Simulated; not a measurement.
**SiI4: a trial structure relaxed**

Aim: relax SiI4 from this start, structure listed in a database for this formula (Pa-3, No. 205), and see where it ends.

Program: an electronic-structure code. Level of theory: DFT PBE, scalar-relativistic, plane waves, PAW. These are calculated values, not measurements.

## (1) The system as given

Symmetry: Pa-3, No. 205, cubic system. Conventional cell: a = 12.272 Å, b = 12.272 Å, c = 12.272 Å, α = 90.00°, β = 90.00°, γ = 90.00°. Si (site symmetry 3) has 4 I at 2.44 Å as nearest neighbours. I (site symmetry 1) has 1 Si at 2.44 Å as nearest neighbours. I (site symmetry 3) has 1 Si at 2.44 Å as nearest neighbours.

Structure file:

```
Si I
1.0
    12.27229    0.00000    0.00000
     0.00000   12.27229    0.00000
     0.00000    0.00000   12.27229
Si I
8 32
Direct
  0.36877 0.63123 0.13123
  0.13123 0.13123 0.13123
  0.86877 0.63123 0.36877
  0.13123 0.36877 0.63123
  0.63123 0.13123 0.36877
  0.36877 0.86877 0.63123
  0.86877 0.86877 0.86877
  0.63123 0.36877 0.86877
  0.99075 0.74586 0.47659
  0.02341 0.49075 0.74586
  0.74586 0.24586 0.25414
  0.75414 0.52341 0.49075
  0.25414 0.52341 0.00925
  0.00925 0.25414 0.52341
  0.47659 0.99075 0.74586
  0.24586 0.25414 0.74586
  0.75414 0.97659 0.99075
  0.74586 0.02341 0.49075
  0.25414 0.75414 0.74586
  0.24586 0.47659 0.50925
  0.52341 0.49075 0.75414
  0.47659 0.50925 0.24586
  0.24586 0.24586 0.24586
  0.99075 0.75414 0.97659
  0.25414 0.97659 0.50925
  0.74586 0.25414 0.75414
  0.50925 0.24586 0.47659
  0.00925 0.24586 0.02341
  0.24586 0.02341 0.00925
  0.25414 0.74586 0.24586
  0.50925 0.25414 0.97659
  0.74586 0.47659 0.99075
  0.97659 0.99075 0.75414
  0.49075 0.75414 0.52341
  0.75414 0.74586 0.25414
  0.52341 0.00925 0.25414
  0.75414 0.75414 0.75414
  0.02341 0.00925 0.24586
  0.97659 0.50925 0.25414
  0.49075 0.74586 0.02341
```

## (2) Quick check of gap, pressure and forces

input.yaml reads:

```yaml
crystal:
  lattice:
    - [12.27229368, 0.0, 0.0]
    - [0.0, 12.27229368, 0.0]
    - [0.0, 0.0, 12.27229368]
  atoms:
    - { symbol: Si, position: [0.36877402, 0.63122598, 0.13122598] }
    - { symbol: Si, position: [0.13122598, 0.13122598, 0.13122598] }
    - { symbol: Si, position: [0.86877402, 0.63122598, 0.36877402] }
    - { symbol: Si, position: [0.13122598, 0.36877402, 0.63122598] }
    - { symbol: Si, position: [0.63122598, 0.13122598, 0.36877402] }
    - { symbol: Si, position: [0.36877402, 0.86877402, 0.63122598] }
    - { symbol: Si, position: [0.86877402, 0.86877402, 0.86877402] }
    - { symbol: Si, position: [0.63122598, 0.36877402, 0.86877402] }
    - { symbol: I, position: [0.99075344, 0.74585727, 0.47659256] }
    - { symbol: I, position: [0.02340744, 0.49075344, 0.74585727] }
    - { symbol: I, position: [0.74586266, 0.24586266, 0.25413734] }
    - { symbol: I, position: [0.75414273, 0.52340744, 0.49075344] }
    - { symbol: I, position: [0.25414273, 0.52340744, 0.00924656] }
    - { symbol: I, position: [0.00924656, 0.25414273, 0.52340744] }
    - { symbol: I, position: [0.47659256, 0.99075344, 0.74585727] }
    - { symbol: I, position: [0.24586266, 0.25413734, 0.74586266] }
    - { symbol: I, position: [0.75414273, 0.97659256, 0.99075344] }
    - { symbol: I, position: [0.74585727, 0.02340744, 0.49075344] }
    - { symbol: I, position: [0.25413734, 0.75413734, 0.74586266] }
    - { symbol: I, position: [0.24585727, 0.47659256, 0.50924656] }
    - { symbol: I, position: [0.52340744, 0.49075344, 0.75414273] }
    - { symbol: I, position: [0.47659256, 0.50924656, 0.24585727] }
    - { symbol: I, position: [0.24586266, 0.24586266, 0.24586266] }
    - { symbol: I, position: [0.99075344, 0.75414273, 0.97659256] }
    - { symbol: I, position: [0.25414273, 0.97659256, 0.50924656] }
    - { symbol: I, position: [0.74586266, 0.25413734, 0.75413734] }
    - { symbol: I, position: [0.50924656, 0.24585727, 0.47659256] }
    - { symbol: I, position: [0.00924656, 0.24585727, 0.02340744] }
    - { symbol: I, position: [0.24585727, 0.02340744, 0.00924656] }
    - { symbol: I, position: [0.25413734, 0.74586266, 0.24586266] }
    - { symbol: I, position: [0.50924656, 0.25414273, 0.97659256] }
    - { symbol: I, position: [0.74585727, 0.47659256, 0.99075344] }
    - { symbol: I, position: [0.97659256, 0.99075344, 0.75414273] }
    - { symbol: I, position: [0.49075344, 0.75414273, 0.52340744] }
    - { symbol: I, position: [0.75413734, 0.74586266, 0.25413734] }
    - { symbol: I, position: [0.52340744, 0.00924656, 0.25414273] }
    - { symbol: I, position: [0.75413734, 0.75413734, 0.75413734] }
    - { symbol: I, position: [0.02340744, 0.00924656, 0.24585727] }
    - { symbol: I, position: [0.97659256, 0.50924656, 0.25414273] }
    - { symbol: I, position: [0.49075344, 0.74585727, 0.02340744] }
basis:
  ecutwfc: 420
kpoints:
  mp_grid: { grid: [2, 2, 2] }
hamiltonian:
  xc: pbe
scf:
  occupations: { method: gaussian, width: 0.1 }
  lower_state_search: "off"
output:
  forces: true
  stress: true
  eigenvalues: true
```

Launch:

```
$ dft run input.yaml --threads 4 --pin off --max-ram 10240MiB --backend cpu --events-out ev --progress --plain --runs-dir out
```

Output, shortened:

```text
[...]
SCF converged after 8 iterations
Free energy (F): -245514.314863 eV
[...]
E sigma→0 (E₀):  -245514.314863 eV
Fermi energy:    3.866054 eV
[...]
--- Forces (eV/Å), atoms counted from 1 ---
  atom   1  Si    -0.00125131     0.00125131     0.00125131
  atom   2  Si     0.00125131     0.00125131     0.00125131
  atom   3  Si    -0.00125131     0.00125131    -0.00125131
  atom   4  Si     0.00125131    -0.00125131     0.00125131
  atom   5  Si     0.00125131     0.00125131    -0.00125131
  atom   6  Si    -0.00125131    -0.00125131     0.00125131
  atom   7  Si    -0.00125131    -0.00125131    -0.00125131
  atom   8  Si     0.00125131    -0.00125131    -0.00125131
[...]
--- Stress (GPa, compression-positive) ---
        0.827940      -0.000000       0.000000
       -0.000000       0.827940       0.000000
        0.000000       0.000000       0.827940
  P = ⅓ Tr σ = 0.8279 GPa (8.279 kbar)
--- Band table (eV) ---
[...]
```

It took 63 s on 4 threads of Arm Neoverse V2, shared host; peak memory 8 GiB.

From the probe: pressure 0.8 GPa, largest force 0.18 eV/Å, gap on this mesh 2.84 eV.

(Part 1 of 4 ends here.)
